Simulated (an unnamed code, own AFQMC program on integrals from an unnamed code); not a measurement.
**GeH4 (singlet): AFQMC on the coupled-cluster ladder at scale of all distances = 1.119, cc-pVDZ**

Aim: compute GeH4 (singlet) with auxiliary-field quantum Monte Carlo on the same integrals as coupled cluster, and set the energies side by side.

Method: cc-pVDZ, frozen cores; program: unnamed code, Gaussian basis, and an in-house AFQMC program on its integrals; all values are calculated.

The runs, in order: PBE (unrestricted); r2SCAN (unrestricted); PBE0 (unrestricted); B3LYP (unrestricted); wB97M-V (unrestricted); B2PLYP (unrestricted); CCSD(T) on RHF; CCSDT(Q) on RHF; Phaseless AFQMC, CISD trial on RHF; Phaseless AFQMC, single-determinant trial on RHF; Free-projection AFQMC, CISD trial on RHF; UHF.

6 further runs of the same task are left out: 6 that didn't finish.

## (1) What is computed

The geometry derives from a PBE0/def2-TZVP stationary point (not a proven minimum). All distances are scaled together. No spin-orbit coupling is included. The filled d shell of Ge may be among the frozen orbitals whatever the setting's name suggests; the logs give the count.

5 atoms, charge 0, spin multiplicity 1.

Atoms are counted from 1 here; the program's logs count them from 0.

Bond lengths: Ge1–H2 1.717 Å, Ge1–H3 1.717 Å, Ge1–H4 1.717 Å, Ge1–H5 1.717 Å. Angles: H2–Ge1–H3 109.5°, H2–Ge1–H4 109.5°, H2–Ge1–H5 109.5°, H3–Ge1–H4 109.5°, H3–Ge1–H5 109.5°, H4–Ge1–H5 109.5°.

As a file:

```
Ge    0.0000    0.0000    0.0000
H     0.9896    0.9928    0.9915
H    -0.9935   -0.9892    0.9911
H    -0.9890    0.9898   -0.9950
H     0.9930   -0.9933   -0.9875
```

## (2) PBE (unrestricted)

Contents of in.yaml:

```yaml
crystal:
  periodic: [false, false, false]
  atoms:
    - {symbol: Ge, position_ang: [0.000000, 0.000000, 0.000000]}
    - {symbol: H, position_ang: [0.989558, 0.992775, 0.991487]}
    - {symbol: H, position_ang: [-0.993544, -0.989219, 0.991055]}
    - {symbol: H, position_ang: [-0.989000, 0.989770, -0.995042]}
    - {symbol: H, position_ang: [0.992986, -0.993326, -0.987500]}
basis:
  gaussian: {orbitals: cc-pVDZ}
magnetization: {spin_polarized: true, initial_magnetization: 0}
hamiltonian: {xc: {name: PBE}}
output: {orbitals: {seedname: orbitals}}
```

Started as:

```sh
$ dft run in.yaml --threads 1 --pin off --events-out ev --progress --plain --max-ram 1382MiB
```

What it wrote:

```text
Functional definition: PBE
  name "PBE"
  cite "Perdew, Burke & Ernzerhof, Phys. Rev. Lett. 77, 3865 (1996) doi:10.1103/PhysRevLett.77.3865"
  parent pbe
  parameter kappa = 0.804
  parameter beta = 0.06672455060314922
  exchange = pbe_x(kappa = kappa, mu = beta*pi^2/3)
  correlation = pbe_c(beta = beta)
607 factors; their error is unknown
mean field evaluation 1: about -56571.9686 eV, gradient 7.6e0 eV
mean field evaluation 2: about -56572.2443 eV, gradient 4.4e0 eV
mean field evaluation 4: about -56572.3491 eV, gradient 1.9e-2 eV
mean field evaluation 8: about -56572.3435 eV, gradient 8.4e-4 eV
mean field -56572.34348920 eV, -2078.9952771163 hartree, gradient 2.8e-5 eV, S^2 0.000000; 0 other end points of the search recorded, 0 dependent functions left out
reference -56572.34351858 eV, -2078.9952781961 hartree; 18, 18 occupied and 29, 29 virtual orbitals, 607 factors
Total energy: -56572.34351858 eV, -2078.9952781961 hartree
```

Run time: 0.96 s. Hardware: 1 thread of Arm Neoverse V1, shared host.

From the report: ⟨S²⟩ of the determinant 0.000 (pure singlet: 0.00).

## (3) r2SCAN (unrestricted)

in.yaml: that of step 2 with these lines changed.

```diff
@@ -11,3 +11,2 @@
 magnetization: {spin_polarized: true, initial_magnetization: 0}
-hamiltonian: {xc: {name: PBE}}
-output: {orbitals: {seedname: orbitals}}
+hamiltonian: {xc: {name: r2SCAN}}
```

The command is unchanged.

What it wrote:

```text
Functional definition: r2SCAN
  name "r2SCAN"
  cite "Furness, Kaplan, Ning, Perdew & Sun, J. Phys. Chem. Lett. 11, 8208 (2020) doi:10.1021/acs.jpclett.0c02405"
  cite "Furness, Kaplan, Ning, Perdew & Sun, J. Phys. Chem. Lett. 11, 9248 (2020) doi:10.1021/acs.jpclett.0c03077"
  parent r2scan
  parameter k0 = 0.174
  parameter k1 = 0.065
  parameter a1 = 4.9479
  exchange = r2scan_x(k0 = k0, k1 = k1, a1 = a1)
  correlation = r2scan_c
607 factors; their error is unknown
mean field evaluation 1: about -56580.5598 eV, gradient 5.6e0 eV
mean field evaluation 2: about -56580.7098 eV, gradient 2.6e0 eV
mean field evaluation 4: about -56580.7387 eV, gradient 5.5e-2 eV
mean field evaluation 8: about -56580.7361 eV, gradient 1.2e-4 eV
mean field -56580.73612902 eV, -2079.3037009411 hartree, gradient 2.7e-5 eV, S^2 0.000000; 0 other end points of the search recorded, 0 dependent functions left out
reference -56580.73613878 eV, -2079.3037012999 hartree; 18, 18 occupied and 29, 29 virtual orbitals, 607 factors
Total energy: -56580.73613878 eV, -2079.3037012999 hartree
```

Run time: 2.4 s. Hardware: 1 thread of Arm Neoverse V1, shared host.

From the report: ⟨S²⟩ of the determinant 0.000 (pure singlet: 0.00).

## (4) PBE0 (unrestricted)

in.yaml: that of step 3 with these lines changed.

```diff
@@ -11,2 +11,3 @@
 magnetization: {spin_polarized: true, initial_magnetization: 0}
-hamiltonian: {xc: {name: r2SCAN}}
+hamiltonian: {xc: {name: PBE0}}
+output: {orbitals: {seedname: orbitals}}
```

Launched as before.

What it wrote:

```text
Functional definition: PBE0
  name "PBE0"
  cite "Adamo & Barone, J. Chem. Phys. 110, 6158 (1999) doi:10.1063/1.478522"
  cite "Perdew, Burke & Ernzerhof, Phys. Rev. Lett. 77, 3865 (1996) doi:10.1103/PhysRevLett.77.3865"
  parent pbe
  parameter a = 0.25
  parameter kappa = 0.804
  parameter beta = 0.06672455060314922
  exchange = (1 - a)*pbe_x(kappa = kappa, mu = beta*pi^2/3) + a*exact_x
  correlation = pbe_c(beta = beta)
497 factors; integrals over basis functions are off by at most 1.2e-3 eV
mean field evaluation 1: about -56573.8005 eV, gradient 4.2e0 eV
mean field evaluation 2: about -56573.8785 eV, gradient 1.8e0 eV
mean field evaluation 4: about -56573.8916 eV, gradient 5.3e-1 eV
mean field evaluation 8: about -56573.9124 eV, gradient 2.9e-3 eV
mean field -56573.91235654 eV, -2079.0529319278 hartree, gradient 3.2e-5 eV, S^2 0.000000; 0 other end points of the search recorded, 0 dependent functions left out
reference -56573.91237873 eV, -2079.0529327434 hartree; 18, 18 occupied and 29, 29 virtual orbitals, 497 factors
Total energy: -56573.91237873 eV, -2079.0529327434 hartree
```

Wall time 1.4 s (1 thread of Arm Neoverse V1, shared host).

From the report: ⟨S²⟩ of the determinant 0.000 (pure singlet: 0.00).

## (5) B3LYP (unrestricted)

in.yaml: that of step 4 with these lines changed.

```diff
@@ -11,3 +11,2 @@
 magnetization: {spin_polarized: true, initial_magnetization: 0}
-hamiltonian: {xc: {name: PBE0}}
-output: {orbitals: {seedname: orbitals}}
+hamiltonian: {xc: {name: B3LYP}}
```

Same command.

What it wrote, shortened:

```text
Functional definition: B3LYP
  name "B3LYP"
  cite "Stephens, Devlin, Chabalowski & Frisch, J. Phys. Chem. 98, 11623 (1994) doi:10.1021/j100096a001"
  cite "Becke, Phys. Rev. A 38, 3098 (1988) doi:10.1103/PhysRevA.38.3098"
  cite "Lee, Yang & Parr, Phys. Rev. B 37, 785 (1988) doi:10.1103/PhysRevB.37.785"
  cite "Vosko, Wilk & Nusair, Can. J. Phys. 58, 1200 (1980) doi:10.1139/p80-159"
[...]
497 factors; integrals over basis functions are off by at most 1.2e-3 eV
[...]
mean field -56582.67832462 eV, -2079.3750753129 hartree, gradient 3.7e-5 eV, S^2 0.000000; 0 other end points of the search recorded, 0 dependent functions left out
reference -56582.67853421 eV, -2079.3750830153 hartree; 18, 18 occupied and 29, 29 virtual orbitals, 497 factors
Total energy: -56582.67853421 eV, -2079.3750830153 hartree
```

Wall time 1.4 s (1 thread of Arm Neoverse V1, shared host).

From the report: ⟨S²⟩ of the determinant 0.000 (pure singlet: 0.00).

## (6) wB97M-V (unrestricted)

in.yaml: that of step 5 with these lines changed.

```diff
@@ -11,2 +11,3 @@
 magnetization: {spin_polarized: true, initial_magnetization: 0}
-hamiltonian: {xc: {name: B3LYP}}
+hamiltonian: {xc: {name: wB97M-V}}
+output: {orbitals: {seedname: orbitals}}
```

The command is unchanged.

What it wrote, shortened:

```text
Functional definition: wB97M-V
  name "wB97M-V"
  cite "Mardirossian & Head-Gordon, J. Chem. Phys. 144, 214110 (2016) doi:10.1063/1.4952647"
  cite "Becke, J. Chem. Phys. 107, 8554 (1997) doi:10.1063/1.475007"
  cite "Vydrov & Van Voorhis, J. Chem. Phys. 133, 244103 (2010) doi:10.1063/1.3521275"
  # Of w^i u^j: cxij and so on, Table III.
[...]
  gx(w, u) = 1 - cx + cx01*u + cx10*w
  gss(w, u) = css00 + css04*u^4 + css10*w + css20*w^2 + css43*w^4*u^3
  gos(w, u) = cos00 + cos10*w + (cos20 + cos21*u)*w^2 + (cos60 + cos61*u)*w^6
[...]
      + integral(e_c_pw_mod_opposite_spin*gos(b97_w_opposite, b97_u_opposite)) + vv10(b, c)
497 factors; integrals over basis functions are off by at most 1.2e-3 eV
162 factors; integrals over basis functions are off by at most 6.6e-6 eV
[...]
mean field -56577.37826128 eV, -2079.1803015775 hartree, gradient 4.2e-5 eV, S^2 0.000000; 0 other end points of the search recorded, 0 dependent functions left out
reference -56577.37829675 eV, -2079.1803028813 hartree; 18, 18 occupied and 29, 29 virtual orbitals, 497 factors
Total energy: -56577.37829675 eV, -2079.1803028813 hartree
```

Wall time 5.5 s (1 thread of Arm Neoverse V1, shared host).

From the report: ⟨S²⟩ of the determinant 0.000 (pure singlet: 0.00).

## (7) B2PLYP (unrestricted)

in.yaml: that of step 6 with these lines changed.

```diff
@@ -11,3 +11,3 @@
 magnetization: {spin_polarized: true, initial_magnetization: 0}
-hamiltonian: {xc: {name: wB97M-V}}
-output: {orbitals: {seedname: orbitals}}
+hamiltonian: {xc: {name: B2PLYP}}
+correlation: {electrons: outside_noble_gas}
```

Same command.

What it wrote, shortened:

```text
Functional definition: B2PLYP
  name "B2PLYP"
  cite "Grimme, J. Chem. Phys. 124, 034108 (2006) doi:10.1063/1.2148954"
  cite "Becke, Phys. Rev. A 38, 3098 (1988) doi:10.1103/PhysRevA.38.3098"
  cite "Lee, Yang & Parr, Phys. Rev. B 37, 785 (1988) doi:10.1103/PhysRevB.37.785"
[...]
497 factors; integrals over basis functions are off by at most 1.2e-3 eV
[...]
mean field -56568.41708544 eV, -2078.8509844397 hartree, gradient 1.8e-6 eV, S^2 0.000000; 0 other end points of the search recorded, 0 dependent functions left out
14 core orbitals not correlated: weight in the atoms' cores, before any rotation towards them, 1.000 or more for the frozen orbitals, at most 0.000 for the correlated occupied ones
reference -56568.41722007 eV, -2078.8509893872 hartree; 4, 4 occupied and 29, 29 virtual orbitals, 497 factors
second order -3.95207970 eV of doubles, -0.00000000 eV of singles
Total energy: -56569.48428159 eV, -2078.8902031747 hartree
```

Wall time 1.4 s (1 thread of Arm Neoverse V1, shared host).

From the report: ⟨S²⟩ of the determinant 0.000 (pure singlet: 0.00).

## (8) CCSD(T) on RHF

in.yaml: that of step 7 with these lines changed.

```diff
@@ -10,4 +10,3 @@
   gaussian: {orbitals: cc-pVDZ}
-magnetization: {spin_polarized: true, initial_magnetization: 0}
-hamiltonian: {xc: {name: B2PLYP}}
-correlation: {electrons: outside_noble_gas}
+magnetization: {spin_polarized: false}
+correlation: {method: ccsd_t, electrons: outside_noble_gas, hamiltonian_folder: ham}
```

Same command.

What it wrote, shortened:

```text
Functional definition: HF
  name "HF"
  cite "Fock, Z. Phys. 61, 126 (1930) doi:10.1007/BF01340294"
  parent pbe
[...]
497 factors; integrals over basis functions are off by at most 1.2e-3 eV
[...]
mean field -56534.57312073 eV, -2077.6072416769 hartree, gradient 3.0e-6 eV, S^2 0.000000; 0 other end points of the search recorded, 0 dependent functions left out
14 core orbitals not correlated: weight in the atoms' cores, before any rotation towards them, 1.000 or more for the frozen orbitals, at most 0.000 for the correlated occupied ones
reference -56534.57312073 eV, -2077.6072416769 hartree; 4, 4 occupied and 29, 29 virtual orbitals, 497 factors
second order -3.12209737 eV of doubles, -0.00000000 eV of singles
cycle   1  -3.74606165 eV  change   -6.2e-1 eV  update   6.3e-2
[...]
cycle   8  -4.01454623 eV  change   -4.8e-6 eV  update   5.3e-6
perturbative correction -0.08253882 eV, -0.0030332456 hartree
Total energy: -56538.67020579 eV, -2077.7578067755 hartree
```

Wall time 0.57 s (1 thread of Arm Neoverse V1, shared host).

From the report: correlation -4.0971 eV; T1 0.011; largest double amplitude 0.04.

This run also writes the integrals to the folder ham.

(Part 1 of 2 ends here.)
